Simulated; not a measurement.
**SiGeHS (doublet): from a generated start to a stationary point**

Where does this start of SiGeHS (doublet) end when it is relaxed?

The runs use an electronic-structure code, Gaussian basis; UKS PBE0/def2-TZVP.

## (1) The starting structure

4 atoms, charge 0, spin multiplicity 2.

Atoms are counted from 1 here; the program's logs count them from 0.

Bond lengths: Ge1–Si2 2.181 Å, Si2–S3 2.178 Å, S3–H4 1.329 Å. Angles: Ge1–Si2–S3 177.0°, Si2–S3–H4 96.7°.

The start was built by rule and, where that kept it together, relaxed with GFN2-xTB. Sticks and bond lists go by distance. No spin-orbit coupling is included. 

## (2) Relaxation

in.yaml

```yaml
crystal:
  periodic: [false, false, false]
  atoms:
    - {symbol: Ge, position_ang: [-2.789527, -0.124295, -0.000643]}
    - {symbol: Si, position_ang: [-0.611889, -0.238599, -0.001293]}
    - {symbol: S, position_ang: [1.554491, -0.466800, -0.001656]}
    - {symbol: H, position_ang: [1.846925, 0.829695, 0.003593]}
basis:
  gaussian: {orbitals: def2-TZVP}
magnetization: {spin_polarized: true, initial_magnetization: 1}
hamiltonian: {xc: pbe0}
relax: {f_tol: 0.004, max_steps: 80}
```

On the command line:

```console
dft run in.yaml --threads 1 --pin off --events-out ev --progress --plain --max-ram 2176MiB
```

What it wrote:

```text
Functional definition: PBE0
  name "PBE0"
  cite "Adamo & Barone, J. Chem. Phys. 110, 6158 (1999) doi:10.1063/1.478522"
  cite "Perdew, Burke & Ernzerhof, Phys. Rev. Lett. 77, 3865 (1996) doi:10.1103/PhysRevLett.77.3865"
  parent pbe
  parameter a = 0.25
  parameter kappa = 0.804
  parameter beta = 0.06672455060314922
  exchange = (1 - a)*pbe_x(kappa = kappa, mu = beta*pi^2/3) + a*exact_x
  correlation = pbe_c(beta = beta)
984 factors; their error is unknown
mean field evaluation 1: about -75231.1916 eV, gradient 1.3e1 eV
mean field evaluation 2: about -75229.9871 eV, gradient 1.8e1 eV
mean field evaluation 4: about -75231.9811 eV, gradient 7.6e-1 eV
mean field evaluation 8: about -75231.9878 eV, gradient 4.2e-2 eV
mean field evaluation 16: about -75232.3174 eV, gradient 2.3e-3 eV
mean field evaluation 32: about -75232.1370 eV, gradient 2.3e0 eV
mean field -75232.31736492 eV, -2764.7366688644 hartree, gradient 5.8e-6 eV, S^2 0.755624; 6 other end points of the search recorded, 0 dependent functions left out
the calculation of the forces begins
reference -75232.31738765 eV, -2764.7366697000 hartree; 32, 31 occupied and 96, 97 virtual orbitals, 984 factors
relax step   1: F+E_penalty+E_count = -75232.31736492 eV  Δ(F+E_penalty+E_count) = +0.000e0 eV  max|allowed force component| = 1.265e0 eV/Å  Δτ_max = 0.0000 Å  (118 SCF iters, accepted)
these checks for a lower state are left out or cut short: starts, cluster_reference, orbital_swaps, neighbouring_geometries, increment
984 factors; their error is unknown
mean field -75232.35468597 eV, -2764.7380403877 hartree, gradient 1.2e-5 eV, S^2 0.756015; 0 other end points of the search recorded, 0 dependent functions left out
the calculation of the forces begins
reference -75232.35470865 eV, -2764.7380412212 hartree; 32, 31 occupied and 96, 97 virtual orbitals, 984 factors
relax step   2: F+E_penalty+E_count = -75232.35468597 eV  Δ(F+E_penalty+E_count) = -3.732e-2 eV  max|allowed force component| = 3.999e-1 eV/Å  Δτ_max = 0.0839 Å  (70 SCF iters, accepted)
these checks for a lower state are left out or cut short: starts, cluster_reference, orbital_swaps, neighbouring_geometries, increment
984 factors; their error is unknown
mean field evaluation 64: about -75232.3650 eV, gradient 9.7e-6 eV
mean field -75232.36498100 eV, -2764.7384187231 hartree, gradient 9.9e-6 eV, S^2 0.756653; 0 other end points of the search recorded, 0 dependent functions left out
the calculation of the forces begins
reference -75232.36500373 eV, -2764.7384195587 hartree; 32, 31 occupied and 96, 97 virtual orbitals, 984 factors
relax step   3: F+E_penalty+E_count = -75232.36498100 eV  Δ(F+E_penalty+E_count) = -1.030e-2 eV  max|allowed force component| = 1.033e-1 eV/Å  Δτ_max = 0.0594 Å  (71 SCF iters, accepted)
these checks for a lower state are left out or cut short: starts, cluster_reference, orbital_swaps, neighbouring_geometries, increment
984 factors; their error is unknown
mean field -75232.36541604 eV, -2764.7384347105 hartree, gradient 7.9e-6 eV, S^2 0.756634; 0 other end points of the search recorded, 0 dependent functions left out
the calculation of the forces begins
reference -75232.36543875 eV, -2764.7384355454 hartree; 32, 31 occupied and 96, 97 virtual orbitals, 984 factors
relax step   4: F+E_penalty+E_count = -75232.36541604 eV  Δ(F+E_penalty+E_count) = -4.350e-4 eV  max|allowed force component| = 3.155e-2 eV/Å  Δτ_max = 0.0056 Å  (69 SCF iters, accepted)
these checks for a lower state are left out or cut short: starts, cluster_reference, orbital_swaps, neighbouring_geometries, increment
984 factors; their error is unknown
mean field -75232.36688911 eV, -2764.7384888448 hartree, gradient 1.2e-5 eV, S^2 0.756768; 0 other end points of the search recorded, 0 dependent functions left out
the calculation of the forces begins
reference -75232.36691171 eV, -2764.7384896756 hartree; 32, 31 occupied and 96, 97 virtual orbitals, 984 factors
relax step   5: F+E_penalty+E_count = -75232.36688911 eV  Δ(F+E_penalty+E_count) = -1.473e-3 eV  max|allowed force component| = 3.644e-2 eV/Å  Δτ_max = 0.0336 Å  (56 SCF iters, accepted)
these checks for a lower state are left out or cut short: starts, cluster_reference, orbital_swaps, neighbouring_geometries, increment
984 factors; their error is unknown
mean field evaluation 96: about -75232.3745 eV, gradient 2.5e-5 eV
mean field -75232.37449624 eV, -2764.7387684020 hartree, gradient 6.0e-6 eV, S^2 0.766375; 0 other end points of the search recorded, 0 dependent functions left out
the calculation of the forces begins
reference -75232.37451903 eV, -2764.7387692393 hartree; 32, 31 occupied and 96, 97 virtual orbitals, 984 factors
relax step   6: F+E_penalty+E_count = -75232.37449624 eV  Δ(F+E_penalty+E_count) = -7.607e-3 eV  max|allowed force component| = 1.685e-1 eV/Å  Δτ_max = 0.1950 Å  (66 SCF iters, accepted)
these checks for a lower state are left out or cut short: starts, cluster_reference, orbital_swaps, neighbouring_geometries, increment
984 factors; their error is unknown
mean field -75232.38276149 eV, -2764.7390721443 hartree, gradient 1.8e-5 eV, S^2 0.853775; 0 other end points of the search recorded, 0 dependent functions left out
the calculation of the forces begins
reference -75232.38278473 eV, -2764.7390729982 hartree; 32, 31 occupied and 96, 97 virtual orbitals, 984 factors
relax step   7: F+E_penalty+E_count = -75232.38276149 eV  Δ(F+E_penalty+E_count) = -8.265e-3 eV  max|allowed force component| = 2.946e-1 eV/Å  Δτ_max = 0.1991 Å  (71 SCF iters, accepted)
these checks for a lower state are left out or cut short: starts, cluster_reference, orbital_swaps, neighbouring_geometries, increment
984 factors; their error is unknown
mean field -75232.40481811 eV, -2764.7398827102 hartree, gradient 1.5e-5 eV, S^2 0.980673; 0 other end points of the search recorded, 0 dependent functions left out
the calculation of the forces begins
reference -75232.40484179 eV, -2764.7398835801 hartree; 32, 31 occupied and 96, 97 virtual orbitals, 984 factors
relax step   8: F+E_penalty+E_count = -75232.40481811 eV  Δ(F+E_penalty+E_count) = -2.206e-2 eV  max|allowed force component| = 3.642e-1 eV/Å  Δτ_max = 0.1983 Å  (82 SCF iters, accepted)
these checks for a lower state are left out or cut short: starts, cluster_reference, orbital_swaps, neighbouring_geometries, increment
984 factors; their error is unknown
mean field evaluation 128: about -75232.4163 eV, gradient 3.4e-4 eV
mean field -75232.41629424 eV, -2764.7403044500 hartree, gradient 1.3e-5 eV, S^2 1.003544; 0 other end points of the search recorded, 0 dependent functions left out
the calculation of the forces begins
reference -75232.41631821 eV, -2764.7403053309 hartree; 32, 31 occupied and 96, 97 virtual orbitals, 984 factors
relax step   9: F+E_penalty+E_count = -75232.41629424 eV  Δ(F+E_penalty+E_count) = -1.148e-2 eV  max|allowed force component| = 2.833e-1 eV/Å  Δτ_max = 0.1437 Å  (59 SCF iters, accepted)
these checks for a lower state are left out or cut short: starts, cluster_reference, orbital_swaps, neighbouring_geometries, increment
984 factors; their error is unknown
mean field -75232.41816834 eV, -2764.7403733219 hartree, gradient 1.4e-5 eV, S^2 1.012884; 0 other end points of the search recorded, 0 dependent functions left out
the calculation of the forces begins
reference -75232.41819234 eV, -2764.7403742039 hartree; 32, 31 occupied and 96, 97 virtual orbitals, 984 factors
relax step  10: F+E_penalty+E_count = -75232.41816834 eV  Δ(F+E_penalty+E_count) = -1.874e-3 eV  max|allowed force component| = 2.442e-1 eV/Å  Δτ_max = 0.0524 Å  (56 SCF iters, accepted)
these checks for a lower state are left out or cut short: starts, cluster_reference, orbital_swaps, neighbouring_geometries, increment
984 factors; their error is unknown
mean field -75232.40718161 eV, -2764.7399695670 hartree, gradient 1.8e-5 eV, S^2 1.028447; 0 other end points of the search recorded, 0 dependent functions left out
the calculation of the forces begins
reference -75232.40720592 eV, -2764.7399704603 hartree; 32, 31 occupied and 96, 97 virtual orbitals, 984 factors
relax step  11: F+E_penalty+E_count = -75232.40718161 eV  Δ(F+E_penalty+E_count) = +1.099e-2 eV  max|allowed force component| = 4.555e-1 eV/Å  Δτ_max = 0.0665 Å  (67 SCF iters, rejected (line search))
these checks for a lower state are left out or cut short: starts, cluster_reference, orbital_swaps, neighbouring_geometries, increment
984 factors; their error is unknown
mean field -75232.42179210 eV, -2764.7405064927 hartree, gradient 1.6e-5 eV, S^2 1.012372; 0 other end points of the search recorded, 0 dependent functions left out
the calculation of the forces begins
reference -75232.42181612 eV, -2764.7405073753 hartree; 32, 31 occupied and 96, 97 virtual orbitals, 984 factors
relax step  12: F+E_penalty+E_count = -75232.42179210 eV  Δ(F+E_penalty+E_count) = -3.624e-3 eV  max|allowed force component| = 2.197e-2 eV/Å  Δτ_max = 0.0272 Å  (57 SCF iters, accepted)
these checks for a lower state are left out or cut short: starts, cluster_reference, orbital_swaps, neighbouring_geometries, increment
984 factors; their error is unknown
mean field evaluation 160: about -75232.4218 eV, gradient 8.5e-5 eV
mean field -75232.42182214 eV, -2764.7405075966 hartree, gradient 6.9e-6 eV, S^2 1.012013; 0 other end points of the search recorded, 0 dependent functions left out
the calculation of the forces begins
reference -75232.42184616 eV, -2764.7405084793 hartree; 32, 31 occupied and 96, 97 virtual orbitals, 984 factors
relax step  13: F+E_penalty+E_count = -75232.42182214 eV  Δ(F+E_penalty+E_count) = -3.004e-5 eV  max|allowed force component| = 9.654e-3 eV/Å  Δτ_max = 0.0022 Å  (46 SCF iters, accepted)
these checks for a lower state are left out or cut short: starts, cluster_reference, orbital_swaps, neighbouring_geometries, increment
984 factors; their error is unknown
mean field -75232.42182638 eV, -2764.7405077525 hartree, gradient 2.5e-5 eV, S^2 1.011621; 0 other end points of the search recorded, 0 dependent functions left out
the calculation of the forces begins
reference -75232.42185040 eV, -2764.7405086351 hartree; 32, 31 occupied and 96, 97 virtual orbitals, 984 factors
relax step  14: F+E_penalty+E_count = -75232.42182638 eV  Δ(F+E_penalty+E_count) = -4.242e-6 eV  max|allowed force component| = 7.151e-4 eV/Å  Δτ_max = 0.0011 Å  (44 SCF iters, accepted)
984 factors; their error is unknown
mean field evaluation 192: about -75232.0947 eV, gradient 2.4e0 eV
mean field -75232.42182638 eV, -2764.7405077525 hartree, gradient 2.5e-5 eV, S^2 1.011621; 8 other end points of the search recorded, 0 dependent functions left out
the calculation of the forces begins
reference -75232.42185040 eV, -2764.7405086351 hartree; 32, 31 occupied and 96, 97 virtual orbitals, 984 factors
Total energy: -75232.42185040 eV, -2764.7405086351 hartree
Atom 0 at    -2.603987    -0.602496    -0.002906 Å, force    -0.000331    -0.000083    -0.000007 eV/Å
Atom 1 at    -0.621198     0.564273     0.002708 Å, force     0.000688    -0.000188     0.000008 eV/Å
Atom 2 at     1.197907    -0.511713    -0.002460 Å, force    -0.000715    -0.000333     0.000006 eV/Å
Atom 3 at     2.027277     0.549938     0.002659 Å, force     0.000358     0.000603    -0.000007 eV/Å
Dipole moment:     0.152945     0.020546     0.000100 e Å
```

It took 2.4 min on 1 thread of Intel Xeon Platinum 8375C at 2.90GHz, shared host; peak memory 0.57 GiB.

Step by step: (the energy doesn't fall at every step)

```
step  energy from step 1 (eV)  largest force component (eV/Å)
   1                   0.0000                          1.2648
   2                  -0.0373                          0.3999
   3                  -0.0476                          0.1033
   4                  -0.0481                          0.0315
   5                  -0.0495                          0.0364
   6                  -0.0571                          0.1685
   7                  -0.0654                          0.2946
   8                  -0.0875                          0.3642
   9                  -0.0989                          0.2833
  10                  -0.1008                          0.2442
  11                  -0.0898                          0.4555
  12                  -0.1044                          0.0220
  13                  -0.1045                          0.0097
  14                  -0.1045                          0.0007
```

Bonds that changed most:

```
   bond  before (Å)  after (Å)  change (Å)
Ge1–Si2       2.181      2.301      +0.120
 Si2–S3       2.178      2.114      -0.065
  S3–H4       1.329      1.347      +0.018
```

Mulliken charges at the end point, from the report:

```
atom  value (e)
 Ge1      -0.02
 Si2       0.08
  S3      -0.24
  H4       0.18
```

At the end: Bond lengths: Ge1–Si2 2.301 Å, Si2–S3 2.114 Å, S3–H4 1.347 Å. Angles: Ge1–Si2–S3 118.9°, Si2–S3–H4 97.4°.

## (3) What came out

| quantity | value |
| --- | --- |
| steps | 14 |
| energy gained | 0.104 eV |
| shift from the start (rms) | 0.536 Å |
| total energy | -75232.4219 eV |
| dipole moment | 0.74 D |
| ⟨S²⟩ | 1.012 |

**Reading.** The bonds of the start are those of the end. Ge1–Si2 went from 2.181 to 2.301 Å. The determinant is spin-contaminated (excess 0.26). No vibrations were run, so this is a stationary point, not a proven minimum, and this spin need not be the ground state's.
